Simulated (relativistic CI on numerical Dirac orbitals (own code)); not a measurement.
# Cm XV (Cm¹⁴⁺): levels and lines, part 2 of 2

Aim: the low levels of Cm¹⁴⁺, their labels and the strongest lines; further runs change one setting each.

Calculated with an in-house relativistic CI code, version 4; Dirac-Coulomb-Breit CI, KLI orbitals optimised for each configuration.

## 3. Slater integrals scaled by 0.9

Input settings:

```ini
atom Cm  Z=96  charge=14  electrons=82
nucleus A=247  rms_radius_fm=5.8153
hamiltonian dirac-coulomb  breit=on  qed=on  c_scale=1
orbitals kli  potential=per-configuration
slater_scale 0.9
correlation none
mixing on
configurations
  [Xe] 4f14 5d10 5f 6s2 6p
  [Xe] 4f14 5d10 6s2 6p2
  [Xe] 4f14 5d10 5f2 6s2
  [Xe] 4f14 5d10 5f 6s 6p2
  [Xe] 4f14 5d10 5f 6s2 6d
  [Xe] 4f14 5d10 5f3 6s
  [Xe] 4f14 5d10 6s 6p3
  [Xe] 4f14 5d10 5f2 6s 6p
  [Xe] 4f14 5d10 6s2 6p 6d
  [Xe] 4f14 5d10 5f 6s 6p 6d
  [Xe] 4f14 5d10 5f 6s2 6f
  [Xe] 4f14 5d10 5f2 6p2
  [Xe] 4f14 5d10 5g 6s2 6p
  [Xe] 4f14 5d10 5f3 6p
  [Xe] 4f14 5d10 5f4
  [Xe] 4f14 5d10 5f3 6d
  [Xe] 4f14 5d10 5f 6p3
  [Xe] 4f14 5d10 6p4
  [Xe] 4f14 5d10 6p3 6d
  [Xe] 4f14 5d10 5f2 6s 6d
end
```

Result record:

```text
status: converged
levels [i, E_cm, J2, conf, term, w_term, w_jj]:
  - [0, 0, 0, "6s2 6p2", "3P", 0.7009, 0.9858]
  - [1, 49251.611, 6, "5f 6s2 6p", "3G", 0.7085, 0.9923]
  - [2, 57363.181, 4, "5f 6s2 6p", "3F", 0.4937, 0.9707]
  - [3, 68587.762, 6, "5f 6s2 6p", "3D", 0.4879, 0.9868]
  - [4, 70832.335, 8, "5f 6s2 6p", "3G", 0.4213, 0.9687]
  - [5, 117690.65, 8, "5f2 6s2", "3H", 0.8712, 0.9533]
  - [6, 126739.42, 4, "5f2 6s2", "3F", 0.8278, 0.8592]
  - [7, 130847.15, 10, "5f2 6s2", "3H", 0.9905, 0.9905]
  - [8, 136776.48, 6, "5f2 6s2", "3F", 0.9841, 0.9841]
  - [9, 137268.48, 8, "5f2 6s2", "1G", 0.4587, 0.9438]
  - [10, 141809.86, 12, "5f2 6s2", "3H", 0.9014, 0.587]
  - [11, 149255.7, 4, "5f2 6s2", "1D", 0.4719, 0.7543]
  - [12, 151302.79, 8, "5f2 6s2", "3F", 0.5581, 0.9814]
  - [13, 151681.39, 0, "5f2 6s2", "3P", 0.9011, 0.8221]
  - [14, 153971.85, 2, "5f2 6s2", "3P", 0.7488, 0.7488]
  - [15, 159756.6, 12, "5f2 6s2", "1I", 0.9009, 0.5866]
  - "... 184 more rows left out ..."
n_levels_all: 1819
total_energy [Ha]: -31197.731596
configurations [conf, odd, states, E_av_cm, breit_Ha, qed_Ha, corr_Ha]:
  - ["5f 6s2 6p", 0, 84, 185096, 43.96, 31.23, "-"]
  - ["6s2 6p2", 0, 15, 235058, 43.97, 31.24, "-"]
  - ["5f2 6s2", 0, 91, 148978, 43.94, 31.23, "-"]
  - ["5f 6s 6p2", 1, 420, 510710, 43.96, 31.22, "-"]
  - ["5f 6s2 6d", 1, 140, 592353, 43.95, 31.23, "-"]
  - ["5f3 6s", 1, 728, 422745, 43.93, 31.22, "-"]
  - ["6s 6p3", 1, 40, 575481, 43.97, 31.23, "-"]
  - ["5f2 6s 6p", 1, 1092, 459947, 43.94, 31.22, "-"]
  - ["6s2 6p 6d", 1, 60, 645313, 43.96, 31.23, "-"]
  - ["5f 6s 6p 6d", 0, 1680, 907232, 43.95, 31.22, "-"]
  - ["5f 6s2 6f", 0, 196, 966979, 43.95, 31.23, "-"]
  - ["5f2 6p2", 0, 1365, 799898, 43.95, 31.21, "-"]
  - ["6s2 6p 5g", 1, 108, 1.02549e+06, 43.96, 31.23, "-"]
  - ["5f3 6p", 0, 2184, 748097, 43.93, 31.21, "-"]
  - "... 6 more rows left out ..."
```

It took 2.6 s on 1 thread of Arm Neoverse V2, shared host.

How the levels moved (cm⁻¹, from the main run's lowest level):

```
                      level  main run    shift
5f 6s2 6p [5f5/2 6p1/2] J=3     47862  +1389.9
5f 6s2 6p [5f5/2 6p1/2] J=2     56621   +742.3
5f 6s2 6p [5f7/2 6p1/2] J=3     67594   +993.5
5f 6s2 6p [5f7/2 6p1/2] J=4     69959   +873.3
                5f2 6s2 3H4    115963  +1727.9
                5f2 6s2 3F2    125851   +888.4
                5f2 6s2 3H5    129013  +1834.0
                5f2 6s2 3F3    135594  +1182.5
  5f2 6s2 [5f5/2 5f7/2] J=4    136269   +999.2
                5f2 6s2 3H6    140209  +1601.3
  5f2 6s2 [5f5/2 5f7/2] J=2    149215    +40.9
      5f2 6s2 [5f7/2^2] J=4    150061  +1242.0
```

## 4. Without QED terms

The settings differ from step 3 so:

```diff
@@ -2,5 +2,5 @@
 nucleus A=247  rms_radius_fm=5.8153
-hamiltonian dirac-coulomb  breit=on  qed=on  c_scale=1
+hamiltonian dirac-coulomb  breit=on  qed=off  c_scale=1
 orbitals kli  potential=per-configuration
-slater_scale 0.9
+slater_scale 1
 correlation none
```

Result record:

```text
status: converged
levels [i, E_cm, J2, conf, term, w_term, w_jj]:
  - [0, 0, 0, "6s2 6p2", "3P", 0.7032, 0.9834]
  - [1, 48436.455, 6, "5f 6s2 6p", "3G", 0.7049, 0.9906]
  - [2, 57199.99, 4, "5f 6s2 6p", "3F", 0.4975, 0.9651]
  - [3, 68109.94, 6, "5f 6s2 6p", "3D", 0.481, 0.984]
  - [4, 70487.155, 8, "5f 6s2 6p", "3G", 0.4198, 0.9624]
  - [5, 117100.25, 8, "5f2 6s2", "3H", 0.879, 0.9448]
  - [6, 126970.34, 4, "5f2 6s2", "3F", 0.8386, 0.8407]
  - [7, 130095.24, 10, "5f2 6s2", "3H", 0.9887, 0.9887]
  - [8, 136672.48, 6, "5f2 6s2", "3F", 0.9809, 0.9809]
  - [9, 137340.29, 8, "5f2 6s2", "1G", 0.4573, 0.9328]
  - [10, 141251.87, 12, "5f2 6s2", "3H", 0.921, 0.6243]
  - [11, 150207.35, 4, "5f2 6s2", "1D", 0.4876, 0.7165]
  - "... 188 more rows left out ..."
n_levels_all: 1819
total_energy [Ha]: -31228.969123
configurations [conf, odd, states, E_av_cm, breit_Ha, qed_Ha, corr_Ha]:
  - ["5f 6s2 6p", 0, 84, 186152, 43.96, 31.23, "-"]
  - ["6s2 6p2", 0, 15, 235550, 43.97, 31.24, "-"]
  - ["5f2 6s2", 0, 91, 150573, 43.94, 31.23, "-"]
  - ["5f 6s 6p2", 1, 420, 513527, 43.96, 31.22, "-"]
  - ["5f 6s2 6d", 1, 140, 593709, 43.95, 31.23, "-"]
  - ["5f3 6s", 1, 728, 426585, 43.93, 31.22, "-"]
  - ["6s 6p3", 1, 40, 577753, 43.97, 31.23, "-"]
  - ["5f2 6s 6p", 1, 1092, 463285, 43.94, 31.22, "-"]
  - ["6s2 6p 6d", 1, 60, 646106, 43.96, 31.23, "-"]
  - ["5f 6s 6p 6d", 0, 1680, 910359, 43.95, 31.22, "-"]
  - ["5f 6s2 6f", 0, 196, 968328, 43.95, 31.23, "-"]
  - ["5f2 6p2", 0, 1365, 804996, 43.95, 31.21, "-"]
  - ["6s2 6p 5g", 1, 108, 1.02629e+06, 43.96, 31.23, "-"]
  - ["5f3 6p", 0, 2184, 753682, 43.93, 31.21, "-"]
  - "... 6 more rows left out ..."
```

Run time: 2.1 s. Hardware: 1 thread of Arm Neoverse V2, shared host.

Shifts of the excitation energies against the main run, counted from its lowest level (cm⁻¹):

| level | main run | shift |
| --- | --- | --- |
| 5f 6s2 6p [5f5/2 6p1/2] J=3 | 47862 | +574.7 |
| 5f 6s2 6p [5f5/2 6p1/2] J=2 | 56621 | +579.1 |
| 5f 6s2 6p [5f7/2 6p1/2] J=3 | 67594 | +515.7 |
| 5f 6s2 6p [5f7/2 6p1/2] J=4 | 69959 | +528.1 |
| 5f2 6s2 3H4 | 115963 | +1137.5 |
| 5f2 6s2 3F2 | 125851 | +1119.3 |
| 5f2 6s2 3H5 | 129013 | +1082.1 |
| 5f2 6s2 3F3 | 135594 | +1078.5 |
| 5f2 6s2 [5f5/2 5f7/2] J=4 | 136269 | +1071.0 |
| 5f2 6s2 3H6 | 140209 | +1043.4 |
| 5f2 6s2 [5f5/2 5f7/2] J=2 | 149215 | +992.5 |
| 5f2 6s2 [5f7/2^2] J=4 | 150061 | +1016.7 |

## 5. Non-relativistic limit (c × 1000)

The settings differ from step 4 so:

```diff
@@ -2,3 +2,3 @@
 nucleus A=247  rms_radius_fm=5.8153
-hamiltonian dirac-coulomb  breit=on  qed=off  c_scale=1
+hamiltonian dirac-coulomb  breit=off  qed=off  c_scale=1000
 orbitals kli  potential=per-configuration
```

Result record:

```text
status: converged
levels [i, E_cm, J2, conf, term, w_term, w_jj]:
  - [0, 0, 8, "5f4", "5I", 0.9999, 0.3847]
  - [1, 0.0060753473, 10, "5f4", "5I", 0.9999, 0.5128]
  - [2, 0.013364327, 12, "5f4", "5I", 0.9999, 0.7226]
  - [3, 0.021869334, 14, "5f4", "5I", 0.9999, 0.6122]
  - [4, 0.031589571, 16, "5f4", "5I", 0.9999, 0.4606]
  - [5, 10615.61, 8, "5f3 6s", "5I*", 0.9996, 0.4546]
  - [6, 10615.616, 10, "5f3 6s", "5I*", 0.9996, 0.6648]
  - [7, 10615.623, 12, "5f3 6s", "5I*", 0.9996, 0.5183]
  - [8, 10615.632, 14, "5f3 6s", "5I*", 0.9996, 0.7548]
  - [9, 10615.642, 16, "5f3 6s", "5I*", 0.9996, 0.612]
  - [10, 15078.408, 2, "5f4", "5F", 0.9983, 0.489]
  - [11, 15078.41, 4, "5f4", "5F", 0.9983, 0.6705]
  - "... 188 more rows left out ..."
n_levels_all: 1819
total_energy [Ha]: -28338.705214
configurations [conf, odd, states, E_av_cm, breit_Ha, qed_Ha, corr_Ha]:
  - ["5f 6s2 6p", 0, 84, 261761, 0, 0, "-"]
  - ["6s2 6p2", 0, 15, 470794, 0, 0, "-"]
  - ["5f2 6s2", 0, 91, 72600.1, 0, 0, "-"]
  - ["5f 6s 6p2", 1, 420, 432980, 0, 0, "-"]
  - ["5f 6s2 6d", 1, 140, 584416, 0, 0, "-"]
  - ["5f3 6s", 1, 728, 48602.2, 0, 0, "-"]
  - ["6s 6p3", 1, 40, 654942, 0, 0, "-"]
  - ["5f2 6s 6p", 1, 1092, 231032, 0, 0, "-"]
  - ["6s2 6p 6d", 1, 60, 795209, 0, 0, "-"]
  - ["5f 6s 6p 6d", 0, 1680, 743949, 0, 0, "-"]
  - ["5f 6s2 6f", 0, 196, 949109, 0, 0, "-"]
  - ["5f2 6p2", 0, 1365, 417327, 0, 0, "-"]
  - ["6s2 6p 5g", 1, 108, 1.15884e+06, 0, 0, "-"]
  - ["5f3 6p", 0, 2184, 222081, 0, 0, "-"]
  - "... 6 more rows left out ..."
```

It took 1.8 s on 1 thread of Arm Neoverse V2, shared host.

## 6. What each setting moved

The summary covers parts 1 to 2.

| run | time | mean size of shift, levels followed (cm⁻¹) | lowest level |
| --- | --- | --- | --- |
| main run | 2.6 s | 0 | 6p2 [6p1/2^2] J=0 |
| Slater integrals scaled by 0.9 | 2.6 s | 1126 | 6p2 [6p1/2^2] J=0 |
| without QED terms | 2.1 s | 895 | 6p2 [6p1/2^2] J=0 |
| non-relativistic limit (c × 1000) | 1.8 s | - | 5f4 5I4 |

## 7. Results

```
                                                                         quantity                                           value
                                                                     lowest level                               6p2 [6p1/2^2] J=0
                                                                 first excitation         5f 6s2 6p [5f5/2 6p1/2] J=3, 47862 cm⁻¹
                                                 lowest level of the other parity  5f 6s 6p2 [5f5/2 6s 6p1/2^2] J=2°, 258024 cm⁻¹
                                                              levels in the model                                            1819
fastest E1 line (by rate) to the lowest level among the lowest 200 of 1819 levels         24.33 nm, from 5f3 6s 5D°1 + 6s 6p3 3D°
```

In words: 6p2 [6p1/2^2] J=0 comes out lowest; its LS label holds 70 % and its jj label 98 %; over the low levels the means are 70 and 89 %, so jj coupling describes them better. The computed lowest level is not of the first configuration typed, so it may not be the ion's true ground level. Low levels that differ in the count of f electrons can be misplaced by several ten thousand cm⁻¹. Lifetimes count radiative decay inside the model alone.
